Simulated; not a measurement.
**P5N3: a trial structure relaxed**

Aim: relax a trial structure of P5N3 and see where it ends.

Computed with an electronic-structure code (DFT PBE, scalar-relativistic, plane waves, PAW, unless a step's input says otherwise).

## 1. The starting structure

Symmetry: Im-3m, No. 229, cubic system. The conventional cell has a = 6.327 Å, b = 6.327 Å, c = 6.327 Å, α = 90.00°, β = 90.00°, γ = 90.00°. P (site symmetry m-3m) has 8 P at 2.74 Å as nearest neighbours. P (site symmetry -3m) has 2 P at 2.74 Å and 6 N at 2.74 Å as nearest neighbours. Around N (site symmetry 4/mmm) lie 8 P at 2.74 Å.

As a file:

```
P N
1.0
    -3.16353    3.16353    3.16353
     3.16353   -3.16353    3.16353
     3.16353    3.16353   -3.16353
P N
5 3
Cartesian
  0.0000 0.0000 0.0000
  1.5818 1.5818 -1.5818
  1.5818 -1.5818 1.5818
  -1.5818 1.5818 1.5818
  1.5818 1.5818 1.5818
  3.1635 0.0000 0.0000
  0.0000 0.0000 3.1635
  0.0000 3.1635 0.0000
```

A structure generator made this guess: species swapped into a database cell of Fe5Co3 (Im-3m, No. 229), with P on the Fe sites and N on the Co sites. Lengths come from tabulated atomic sizes and are only a guess.

## 2. Probe: one point on a coarse mesh

input.yaml

```yaml
crystal:
  lattice:
    - [-3.16352709, 3.16352709, 3.16352709]
    - [3.16352709, -3.16352709, 3.16352709]
    - [3.16352709, 3.16352709, -3.16352709]
  atoms:
    - { symbol: P, position: [0.0, 0.0, 0.0] }
    - { symbol: P, position: [0.0, 0.0, 0.5] }
    - { symbol: P, position: [0.0, 0.5, 0.0] }
    - { symbol: P, position: [0.5, 0.0, 0.0] }
    - { symbol: P, position: [0.5, 0.5, 0.5] }
    - { symbol: "N", position: [0.0, 0.5, 0.5] }
    - { symbol: "N", position: [0.5, 0.5, 0.0] }
    - { symbol: "N", position: [0.5, 0.0, 0.5] }
basis:
  ecutwfc: 420
kpoints:
  mp_grid: { grid: [4, 4, 4] }
hamiltonian:
  xc: pbe
scf:
  occupations: { method: gaussian, width: 0.1 }
  lower_state_search: "off"
output:
  forces: true
  stress: true
  eigenvalues: true
```

On the command line:

```bash
$ dft run input.yaml --threads 1 --pin off --max-ram 2048MiB --backend cpu --events-out ev --progress --plain --runs-dir out
```

What it wrote (excerpt; [...] marks lines left out):

```text
[...]
SCF converged after 6 iterations
Free energy (F): -4913.114372 eV
[...]
E sigma→0 (E₀):  -4913.093231 eV
Entropy (-TS):   -0.042283 eV (-5.285 meV/atom)
Fermi energy:    6.213360 eV
[...]
--- Forces (eV/Å), atoms counted from 1 ---
  atom   1  P     -0.00000000     0.00000000    -0.00000000
  atom   2  P     -0.00000000     0.00000000    -0.00000000
  atom   3  P      0.00000000    -0.00000000     0.00000000
  atom   4  P      0.00000000    -0.00000000    -0.00000000
  atom   5  P     -0.00000000    -0.00000000    -0.00000000
  atom   6  N      0.00000000    -0.00000000    -0.00000000
  atom   7  N      0.00000000    -0.00000000     0.00000000
  atom   8  N      0.00000000     0.00000000     0.00000000
[...]
--- Stress (GPa, compression-positive) ---
      -23.184665      -0.000000      -0.000000
        0.000000     -23.184665       0.000000
       -0.000000       0.000000     -23.184665
  P = ⅓ Tr σ = -23.1847 GPa (-231.847 kbar)
--- Band table (eV; the first three rows and the last of 8) ---
  k-point 0: bands = ["-8.4203", "-5.9430", "-5.9430", "-4.4517", "-2.7078", "-2.7078", "-2.7078", "-0.5165", "0.3692", "0.3692", "0.3692", "1.3483", "1.3483", "1.3483", "4.5985", "4.5985", "4.5985", "6.6298", "6.6298", "6.6298", "8.6617", "8.8617", "8.8617", "8.8617", "9.1847", "9.1847", [...]
[...]
```

Wall time 1.8 s (1 thread of AMD EPYC 7R43 (Zen 3), shared host); peak memory 0.41 GiB.

The probe gives pressure -23.2 GPa, largest force 0.00 eV/Å, gap on this mesh none (metal). A guess like this is first relaxed loosely on the coarse mesh.

## 3. Spin check on a coarse mesh

input.yaml: that of step 2 with these lines changed.

```diff
@@ -11,5 +11,5 @@
     - { symbol: P, position: [0.5, 0.5, 0.5] }
-    - { symbol: "N", position: [0.0, 0.5, 0.5] }
-    - { symbol: "N", position: [0.5, 0.5, 0.0] }
-    - { symbol: "N", position: [0.5, 0.0, 0.5] }
+    - { symbol: "N", position: [0.0, 0.5, 0.5], spin: 1.0 }
+    - { symbol: "N", position: [0.5, 0.5, 0.0], spin: 1.0 }
+    - { symbol: "N", position: [0.5, 0.0, 0.5], spin: 1.0 }
 basis:
@@ -27 +27,4 @@
   eigenvalues: true
+  populations: true
+magnetization:
+  spin_polarized: true
```

On the command line:

```bash
$ dft run input.yaml --threads 1 --pin off --max-ram 2048MiB --backend cpu --events-out ev --progress --plain --runs-dir out
```

What it wrote (excerpt; [...] marks lines left out):

```text
[...]
SCF converged after 17 iterations
Magnetization: 1.2972 μB (20.6486 up, 19.3514 down)
Absolute magnetization: 1.9477 μB (∫|ρ↑−ρ↓|, with the PAW one-centre terms)
Spin contamination: 0.1084 ħ² per cell (⟨S²⟩ above its minimum at these occupations)
[...]
Free energy (F): -4913.121782 eV
[...]
E sigma→0 (E₀):  -4913.110904 eV
Entropy (-TS):   -0.021754 eV (-2.719 meV/atom)
Fermi energy:    6.262875 eV
[...]
--- Forces (eV/Å), atoms counted from 1 ---
  atom   1  P     -0.00000000     0.00000000    -0.00000000
  atom   2  P      0.00000000     0.00000000     0.00000000
  atom   3  P      0.00000000    -0.00000000     0.00000000
  atom   4  P      0.00000000    -0.00000000    -0.00000000
  atom   5  P      0.00000000     0.00000000     0.00000000
  atom   6  N      0.00000000    -0.00000000     0.00000000
  atom   7  N      0.00000000    -0.00000000     0.00000000
  atom   8  N      0.00000000    -0.00000000     0.00000000
[...]
--- Stress (GPa, compression-positive) ---
      -22.546102       0.000000       0.000000
       -0.000000     -22.546102       0.000000
        0.000000      -0.000000     -22.546102
  P = ⅓ Tr σ = -22.5461 GPa (-225.461 kbar)
--- Band table (eV; the first three rows and the last of 16) ---
[...]
--- Löwdin populations: 8 sites ---
  site symbol       q [e]    m [muB]
     0      P      4.7306     0.0136
     1      P      4.6035    -0.0945
     2      P      4.6035    -0.0945
     3      P      4.6035    -0.0945
     4      P      4.6035    -0.0945
     5      N      5.4959     0.5550
     6      N      5.4959     0.5550
     7      N      5.4959     0.5550
  spilling = 0.009190 (of n_electrons = 40.000000)
```

Wall time 7.4 s (1 thread of AMD EPYC 7R43 (Zen 3), shared host); peak memory 0.44 GiB.

Per atom:

```tsv
atom	moment in the atom's sphere (μB)	Löwdin electrons
P1	0.02	4.73
P2	-0.06	4.60
P3	-0.06	4.60
P4	-0.06	4.60
P5	-0.06	4.60
N6	0.51	5.50
N7	0.51	5.50
N8	0.51	5.50
```

The Löwdin counts miss 0.37 of the 40 electrons, which the atomic orbitals do not span, so they are no charges.

The same cell is solved with trial moments on N. The largest site moment that stays is 0.51 μB and the cell's total 1.30 μB. 

## 4. Coarse relaxation

input.yaml: that of step 3 with these lines changed.

```diff
@@ -30 +30,6 @@
   spin_polarized: true
+relax:
+  adjacent_minimum: "off"
+  f_tol: 0.04
+  max_steps: 70
+  cell: { stress_tol: 0.4 }
```

On the command line:

```bash
$ dft run input.yaml --threads 1 --pin off --max-ram 2048MiB --backend cpu --events-out ev --progress --plain --runs-dir out
```

What it wrote:

```text
Warning: RAYON_NUM_THREADS=1 ignored (pool sized by the plan → 1); use --threads N
Engine: dft, x86_64-unknown-linux-gnu
Pseudopotentials: kind: paw
Pseudopotential: P, paw, valence charge 5, recommended cutoff 420 eV (normal), P.paw
Pseudopotential: N, paw, valence charge 5, recommended cutoff 420 eV (normal), N.paw
Functional definition: PBE
  parameter kappa = 0.804
  parameter beta = 0.06672455060314922
  exchange = pbe_x(kappa = kappa, mu = beta*pi^2/3)
  correlation = pbe_c(beta = beta)
Crystal: 8 atoms, lattice volume = 126.641 Å³
Basis set: ecut = 420 eV, 2491 PW (Γ), exchange–correlation on 80×80×80 points (8 copies of the dense FFT grid, shifted against one another)
Bands: 30, of which v1, the nominal top of the filled ones, is band 20 counted from 1 (19 counted from 0)
Symmetry: 48 space group operations
Space group: Im-3m (ITA 229), of the structure as read, at distance tolerance 5.0e-5 Å
Magnetic group: BNS 229.140 (UNI 1642), of the structure as read, at distance tolerance 5.0e-5 Å
k-points: 8 of 64
Non-local potential: P, projectors of the file, l = 0: 2, l = 1: 2, l = 2: 2
Non-local potential: N, projectors of the file, l = 0: 2, l = 1: 2, l = 2: 1
PAW form: soft (Blöchl's): semilocal exchange-correlation on the pseudo side does not see the compensation charge
PAW one-centre angular grid: P, 110 points (default); XC on 64 Gauss nodes
PAW one-centre angular grid: N, 110 points (default); XC on 64 Gauss nodes
Starting moments: Σ|m| = 3 μB on 3 of 8 sites
Initial wavefunctions: pseudopotential atomic-orbital guess
Functional: x = pbe(κ = 0.804, μ = 0.2195149727645171), c = pbe(β = 0.06672455060314922)
SCF iter   1: F=—  HF=-4913.757560 eV  |F-HF|=—  |Δ(HF+E_count)|=         —  Δρ=3.27e-2 (↑1.94e-2 ↓3.27e-2)  dr2=5.63e0  dr2_m=1.59e-1  M=1.564 μB ∫|m|=2.214 μB  β_m=0.30  ethr=3.10e-3  ⟨swp⟩=9.3  Hψ=2527  notcnv=0
preconditioner: auto → Kerker (q_TF=auto, 2.252 Å⁻¹)  [metal: Δε(μ)=0.033 eV  Ē_g=7.679 eV  σ=0.100 eV  W_gap=0.18  n_scr=18 (ndim 8)  ℏωp=20.9 eV  f_vac=0.000  D(μ)=5.21/eV (n_scr^D=42)]
spin=Collinear: Kerker preconditioning applied to the charge; magnetization (m = ρ↑ − ρ↓) channel mixes plain (no charge-response kernel on spin).
SCF iter   2: F=—  HF=-4913.176827 eV  |F-HF|=—  |Δ(HF+E_count)|=   5.81e-1  Δρ=1.40e-2 (↑1.40e-2 ↓8.04e-3)  dr2=4.88e-1  dr2_m=3.16e-2  M=1.751 μB ∫|m|=2.539 μB  β_m=0.30  ethr=3.10e-3  ⟨swp⟩=2.8  Hψ=930  notcnv=0  defer=39
SCF iter   3: F=—  HF=-4913.136374 eV  |F-HF|=—  |Δ(HF+E_count)|=   4.05e-2  Δρ=9.71e-3 (↑9.71e-3 ↓6.79e-3)  dr2=2.42e-1  dr2_m=3.04e-2  M=1.580 μB ∫|m|=2.426 μB  β_m=0.30  ethr=1.22e-3  ⟨swp⟩=2.1  Hψ=549  notcnv=0  defer=44
SCF iter   4: F=—  HF=-4913.097906 eV  |F-HF|=—  |Δ(HF+E_count)|=   3.85e-2  Δρ=5.07e-3 (↑5.07e-3 ↓4.12e-3)  dr2=2.00e-2  dr2_m=2.09e-2  M=1.458 μB ∫|m|=2.397 μB  β_m=0.30  ethr=6.06e-4  ⟨swp⟩=2.4  Hψ=777  notcnv=0  defer=44
SCF iter   5: F=—  HF=-4913.104205 eV  |F-HF|=—  |Δ(HF+E_count)|=   6.30e-3  Δρ=3.60e-3 (↑3.31e-3 ↓3.60e-3)  dr2=3.59e-3  dr2_m=1.33e-2  M=1.429 μB ∫|m|=2.364 μB  β_m=0.30  ethr=5.00e-5  ⟨swp⟩=2.4  Hψ=682  notcnv=0  defer=41
SCF iter   6: F=—  HF=-4913.109927 eV  |F-HF|=—  |Δ(HF+E_count)|=   5.72e-3  Δρ=2.76e-3 (↑2.69e-3 ↓2.76e-3)  dr2=3.06e-4  dr2_m=8.49e-3  M=1.408 μB ∫|m|=2.342 μB  β_m=0.30  ethr=8.98e-6  ⟨swp⟩=2.1  Hψ=705  notcnv=0  defer=40
SCF iter   7: F=—  HF=-4913.113561 eV  |F-HF|=—  |Δ(HF+E_count)|=   3.63e-3  Δρ=2.29e-3 (↑2.29e-3 ↓2.18e-3)  dr2=6.45e-5  dr2_m=5.78e-3  M=1.390 μB ∫|m|=2.315 μB  β_m=0.30  ethr=7.66e-7  ⟨swp⟩=2.2  Hψ=781  notcnv=0  defer=40
SCF iter   8: F=—  HF=-4913.115763 eV  |F-HF|=—  |Δ(HF+E_count)|=   2.20e-3  Δρ=1.93e-3 (↑1.83e-3 ↓1.93e-3)  dr2=9.11e-5  dr2_m=4.09e-3  M=1.376 μB ∫|m|=2.290 μB  β_m=0.30  ethr=1.61e-7  ⟨swp⟩=2.5  Hψ=822  notcnv=0  defer=40
Mixer restart at iter 8: flushing history
spin-set hold released at iteration 8 (site moments contracting): the magnetisation degrees of freedom join the quasi-Newton model from the next iteration; the mixer history was flushed
SCF iter   9: F=—  HF=-4913.117213 eV  |F-HF|=—  |Δ(HF+E_count)|=   1.45e-3  Δρ=1.62e-3 (↑1.57e-3 ↓1.62e-3)  dr2=6.06e-5  dr2_m=2.94e-3  M=1.367 μB ∫|m|=2.268 μB  β_m=0.43  ethr=1.61e-7  ⟨swp⟩=2.1  Hψ=772  notcnv=0  defer=40
SCF iter  10: F=—  HF=-4913.120172 eV  |F-HF|=—  |Δ(HF+E_count)|=   2.96e-3  Δρ=9.08e-4 (↑7.04e-4 ↓9.08e-4)  dr2=1.66e-4  dr2_m=7.51e-4  M=1.337 μB ∫|m|=2.175 μB  β_m=0.82  ethr=1.51e-7  ⟨swp⟩=3.0  Hψ=865  notcnv=0  defer=40
SCF iter  11: F=—  HF=-4913.121625 eV  |F-HF|=—  |Δ(HF+E_count)|=   1.45e-3  Δρ=7.88e-4 (↑7.88e-4 ↓2.92e-4)  dr2=2.07e-3  dr2_m=8.74e-5  M=1.313 μB ∫|m|=2.067 μB  β_m=0.68  ethr=1.51e-7  ⟨swp⟩=2.6  Hψ=897  notcnv=0  defer=40
SCF iter  12: F=—  HF=-4913.121617 eV  |F-HF|=—  |Δ(HF+E_count)|=   7.48e-6  Δρ=2.75e-4 (↑1.27e-4 ↓2.75e-4)  dr2=7.47e-5  dr2_m=4.32e-5  M=1.306 μB ∫|m|=2.022 μB  β_m=0.84  ethr=1.51e-7  ⟨swp⟩=2.4  Hψ=841  notcnv=0  defer=39
SCF iter  13: F=—  HF=-4913.121760 eV  |F-HF|=—  |Δ(HF+E_count)|=   1.43e-4  Δρ=7.56e-5 (↑5.92e-5 ↓7.56e-5)  dr2=6.72e-7  dr2_m=5.24e-6  M=1.300 μB ∫|m|=1.972 μB  β_m=0.92  ethr=1.51e-7  ⟨swp⟩=2.2  Hψ=826  notcnv=0  defer=35
SCF iter  14: F=—  HF=-4913.121781 eV  |F-HF|=—  |Δ(HF+E_count)|=   2.03e-5  Δρ=1.93e-5 (↑1.92e-5 ↓1.93e-5)  dr2=4.62e-7  dr2_m=3.77e-7  M=1.298 μB ∫|m|=1.950 μB  β_m=0.96  ethr=1.68e-9  ⟨swp⟩=4.0  Hψ=1241  notcnv=0  defer=35
iter 15 did not close the SCF: its close was put off for a magnetic moment that had not settled (scf_convergence_deferred on its scf_iter line)
SCF iter  15: F=-4913.121781 eV  HF=-4913.121781 eV  |F-HF|=2.43e-8  |Δ(HF+E_count)|=   6.41e-7  Δρ=8.24e-6 (↑7.51e-6 ↓8.24e-6)  dr2=4.54e-8  dr2_m=6.61e-8  M=1.297 μB ∫|m|=1.947 μB  β_m=0.98  ethr=2.50e-10  ⟨swp⟩=9.6  Hψ=2789  notcnv=0
iter 16 did not close the SCF: its close was put off for a magnetic moment that had not settled (scf_convergence_deferred on its scf_iter line)
SCF iter  16: F=-4913.121782 eV  HF=-4913.121782 eV  |F-HF|=2.44e-9  |Δ(HF+E_count)|=   1.10e-7  Δρ=2.80e-6 (↑1.42e-6 ↓2.80e-6)  dr2=3.67e-9  dr2_m=4.81e-9  M=1.297 μB ∫|m|=1.947 μB  β_m=0.99  ethr=1.13e-10  ⟨swp⟩=2.0  Hψ=1472  notcnv=0
SCF iter  17: F=-4913.121782 eV  HF=-4913.121782 eV  |F-HF|=4.25e-10  |Δ(HF+E_count)|=   9.28e-9  Δρ=2.67e-7 (↑2.67e-7 ↓2.67e-7)  dr2=6.07e-10  dr2_m=2.23e-11  M=1.297 μB ∫|m|=1.947 μB  ethr=9.17e-12  ⟨swp⟩=1.9  Hψ=1445  notcnv=0
SCF 1 converged in 17 iterations: F = -4913.121782 eV  dr2 = 6.07e-10
relax step   1: F+E_penalty+E_count = -4913.12178152 eV  Δ(F+E_penalty+E_count) = +0.000e0 eV  max|allowed force component| = 6.995e-30 eV/Å  Δτ_max = 0.0000 Å  P = -22.546 GPa  Ω = 126.641 Å³  (17 SCF iters, dr2 threshold 1.00e-7 eV, accepted)
[... from here on, the SCF cycles and remarks between the steps are left out ...]
relax step   2: F+E_penalty+E_count = -4915.55482500 eV  Δ(F+E_penalty+E_count) = -2.433e0 eV  max|allowed force component| = 6.080e-30 eV/Å  Δτ_max = 0.0000 Å  P = -19.675 GPa  Ω = 109.008 Å³  energy of the carried Pulay correction = +2.618e-2 eV  (14 SCF iters, dr2 threshold 8.00e-7 eV, accepted)
relax step   3: F+E_penalty+E_count = -4917.08712883 eV  Δ(F+E_penalty+E_count) = -1.532e0 eV  max|allowed force component| = 6.470e-30 eV/Å  Δτ_max = 0.0000 Å  P = -8.901 GPa  Ω = 93.093 Å³  energy of the carried Pulay correction = +5.343e-2 eV  (13 SCF iters, dr2 threshold 8.00e-7 eV, accepted)
relax step   4: F+E_penalty+E_count = -4917.25883755 eV  Δ(F+E_penalty+E_count) = -1.717e-1 eV  max|allowed force component| = 6.582e-30 eV/Å  Δτ_max = 0.0000 Å  P = +5.476 GPa  Ω = 83.110 Å³  energy of the carried Pulay correction = +7.264e-2 eV  (9 SCF iters, dr2 threshold 8.00e-7 eV, accepted)
relax step   5: F+E_penalty+E_count = -4917.30397860 eV  Δ(F+E_penalty+E_count) = -4.514e-2 eV  max|allowed force component| = 6.846e-30 eV/Å  Δτ_max = 0.0000 Å  P = -0.113 GPa  Ω = 86.299 Å³  energy of the carried Pulay correction = +6.631e-2 eV  (9 SCF iters, dr2 threshold 8.00e-7 eV, accepted)
relax step   6: F+E_penalty+E_count = -4917.28950220 eV  Δ(F+E_penalty+E_count) = +1.448e-2 eV  max|allowed force component| = 6.253e-30 eV/Å  Δτ_max = 0.0000 Å  P = -0.426 GPa  Ω = 86.299 Å³  stress off target by 4.26e-1 GPa  SCF on the basis re-selected at this cell (its energy is not comparable with the rows above)  (5 SCF iters)
relax step   7: F+E_penalty+E_count = -4917.29037558 eV  Δ(F+E_penalty+E_count) = -8.734e-4 eV  max|allowed force component| = 5.944e-30 eV/Å  Δτ_max = 0.0000 Å  P = +0.006 GPa  Ω = 86.033 Å³  energy of the carried Pulay correction = +5.237e-4 eV  (8 SCF iters, dr2 threshold 4.54e-7 eV, accepted)
relax step   8: F+E_penalty+E_count = -4917.29015904 eV  Δ(F+E_penalty+E_count) = +2.165e-4 eV  max|allowed force component| = 7.802e-30 eV/Å  Δτ_max = 0.0000 Å  P = -0.002 GPa  Ω = 86.033 Å³  stress off target by 2.23e-3 GPa  SCF on the basis re-selected at this cell (its energy is not comparable with the rows above)  (3 SCF iters)
basis re-selected at this cell: Δ(F+E_penalty+E_count) = +2.165e-4 eV, ΔP = -0.008 GPa vs the last step (what re-selecting the basis moved, of the pressure what is left beyond the Pulay correction that the steps carried, after the strain that the cell walked since its last selection, with what the two solves' SCF thresholds leave and, on support functions, any second-order correction that the steps lacked; it is no measure of the basis error at this ecutwfc). This SCF's stress stands 2.23e-3 GPa from its target on what of the cell is left free (relax.cell.stress_tol is 4.00e-1 GPa) and its largest allowed force component is 7.80e-30 eV/Å (relax.f_tol is 4.00e-2 eV/Å): within both
SCF converged after 3 iterations
Magnetization: 0.0000 μB (20.0000 up, 20.0000 down)
Absolute magnetization: 0.0000 μB (∫|ρ↑−ρ↓|, with the PAW one-centre terms)
Spin contamination: 0.0000 ħ² per cell (⟨S²⟩ above its minimum at these occupations)
Per-site moments (μB) at R_I (Å): [(2.720912197996656e-7, 0.9934733034014402), (-2.56615509361007e-8, 0.9934733034014402), (-2.566155085578943e-8, 0.9934733034014402), (-2.566155095214581e-8, 0.9934733034014402), (-2.566155084273121e-8, 0.9934733034014402), (2.9051147259711926e-6, 0.9934733034014402), (2.905114725965092e-6, 0.9934733034014402), (2.9051147259461742e-6, 0.9934733034014402)]
Free energy (F): -4917.290159 eV
Harris-Foulkes:  -4917.290159 eV  (|F-HF|=2.61e-9)
Internal energy: -4917.269250 eV  (E = F + TS)
E sigma→0 (E₀):  -4917.279705 eV
Entropy (-TS):   -0.020909 eV (-2.614 meV/atom)
Fermi energy:    11.972255 eV
--- Per-component energies (eV) ---
  E_band       = 194.913523
  E_kinetic    = 725.327404
  E_local      = -496.275651  (includes V_loc(G=0)·N_el)
  E_nonlocal   = 306.536445
  E_hartree    = 139.342216
  E_xc         = -484.726860
  E_vxc        = -530.037875  (∫ρ·V_xc dr)
  E_paw        = -3223.129458  (= ΣΔE_a)
  E_vpaw       = -89.321524  (= ΣTr[D̂ρ^β])
  E_aug_tail   = 0.000261  (compensation charges beyond the density's cutoff)
  E_ewald      = -1884.343608
  E_smearing   = -0.020909  (= −TS)
  E_closure    = 0.000000  (closes the sum)
  Σ components = -4917.290159   (vs F -4917.290159, Δ=0.00e0)
--- Forces (eV/Å), atoms counted from 1 ---
  atom   1  P     -0.00000000     0.00000000    -0.00000000
  atom   2  P      0.00000000     0.00000000    -0.00000000
  atom   3  P      0.00000000    -0.00000000     0.00000000
  atom   4  P      0.00000000     0.00000000    -0.00000000
  atom   5  P      0.00000000     0.00000000     0.00000000
  atom   6  N      0.00000000    -0.00000000     0.00000000
  atom   7  N      0.00000000    -0.00000000     0.00000000
  atom   8  N      0.00000000     0.00000000     0.00000000
  max |Σ_I F_I| component: 3.17e-29 eV/Å
--- Stress (GPa, compression-positive) ---
       -0.002228       0.000000      -0.000000
       -0.000000      -0.002228       0.000000
       -0.000000      -0.000000      -0.002228
  P = ⅓ Tr σ = -0.0022 GPa (-0.022 kbar)
--- Band table (eV; the first three rows and the last of 16) ---
  k-point 0 ↑: bands = ["-6.4888", "-1.4186", "-1.4186", "0.3807", "2.3888", "2.3888", "2.3888", "3.0902", "3.0902", "3.0902", "4.1442", "4.1442", "4.1442", "7.0751", "9.2584", "9.2584", "9.2584", "12.4202", "12.4202", "12.4202", "15.8840", "15.8840", "15.9968", "15.9968", "15.9968", "16.0998", "16.9276", "16.9276", "17.3112", "17.3112"]
[... 3 lines left out ...]
--- Relaxed structure (6 steps of the walk, 6 accepted, 2 SCFs on fresh bases) ---
  F+E_penalty+E_count = -4917.29015904 eV   max|allowed force component| = 7.802e-30 eV/Å   (the final SCF, on the basis selected at the relaxed cell)
  cell:  # Å, volume = 86.0330 Å³
    - [-2.7810040201286217, 2.7810040201286217, 2.7810040201286217]
    - [2.7810040201286217, -2.7810040201286217, 2.7810040201286217]
    - [2.7810040201286217, 2.7810040201286217, -2.7810040201286217]
  atoms:
    - { symbol: P, position: [-2.061014540756317e-36, -1.490272052548998e-35, -9.750184173602989e-36] }
    - { symbol: P, position: [0.0, 0.0, 0.5] }
    - { symbol: P, position: [0.0, 0.5, 0.0] }
    - { symbol: P, position: [0.5, 0.0, 0.0] }
    - { symbol: P, position: [0.5, 0.5, 0.5] }
    - { symbol: N, position: [-2.0857331536360647e-34, 0.5, 0.5] }
    - { symbol: N, position: [0.5, 0.5, 6.151824586819016e-35] }
    - { symbol: N, position: [0.5, -1.3588693915713947e-34, 0.5] }
--- Löwdin populations: 8 sites ---
  site symbol       q [e]    m [muB]
     0      P      4.6185     0.0000
     1      P      4.4205    -0.0000
     2      P      4.4205    -0.0000
     3      P      4.4205    -0.0000
     4      P      4.4205    -0.0000
     5      N      5.6618     0.0000
     6      N      5.6618     0.0000
     7      N      5.6618     0.0000
  spilling = 0.017851 (of n_electrons = 40.000000)
```

It took 40 s on 1 thread of AMD EPYC 7R43 (Zen 3), shared host; peak memory 0.45 GiB.

The steps of the relaxation:

| step | E - E(step 1) (eV/cell) | largest force component (eV/Å) | pressure (GPa) | volume (Å³) |
| --- | --- | --- | --- | --- |
| 1 | 0.0000 | 0.0000 | -22.55 | 126.64 |
| 2 | -2.4330 | 0.0000 | -19.68 | 109.01 |
| 3 | -3.9653 | 0.0000 | -8.90 | 93.09 |
| 4 | -4.1371 | 0.0000 | 5.48 | 83.11 |
| 5 | -4.1822 | 0.0000 | -0.11 | 86.30 |
| 6 | -4.1677 | 0.0000 | -0.43 | 86.30 |
| 7 | -4.1686 | 0.0000 | 0.01 | 86.03 |
| 8 | -4.1684 | 0.0000 | 0.00 | 86.03 |

Step 1 is the start. Steps 6, 8 each repeat the geometry before them on a plane-wave basis chosen anew, so the energy can jump there without any move.

Lengths and angles in the start's conventional setting:

|  | before | after | change |
| --- | --- | --- | --- |
| a (Å) | 6.327 | 5.562 | -12.1 % |
| b (Å) | 6.327 | 5.562 | -12.1 % |
| c (Å) | 6.327 | 5.562 | -12.1 % |
| volume (Å³/atom) | 15.83 | 10.75 | -32.1 % |
| shortest distance (Å) | 2.740 | 2.408 | -12.1 % |
| space group (0.01 Å) | Im-3m | Im-3m | same |

The run keeps the 48 symmetry operations of the start, so it could not have lowered the symmetry.

By site:

```tsv
atom	Löwdin electrons
P1	4.62
P2	4.42
P3	4.42
P4	4.42
P5	4.42
N6	5.66
N7	5.66
N8	5.66
```

The Löwdin counts miss 0.71 of the 40 electrons, which the atomic orbitals do not span, so they are no charges.

(Continued in part 2 of 2.)
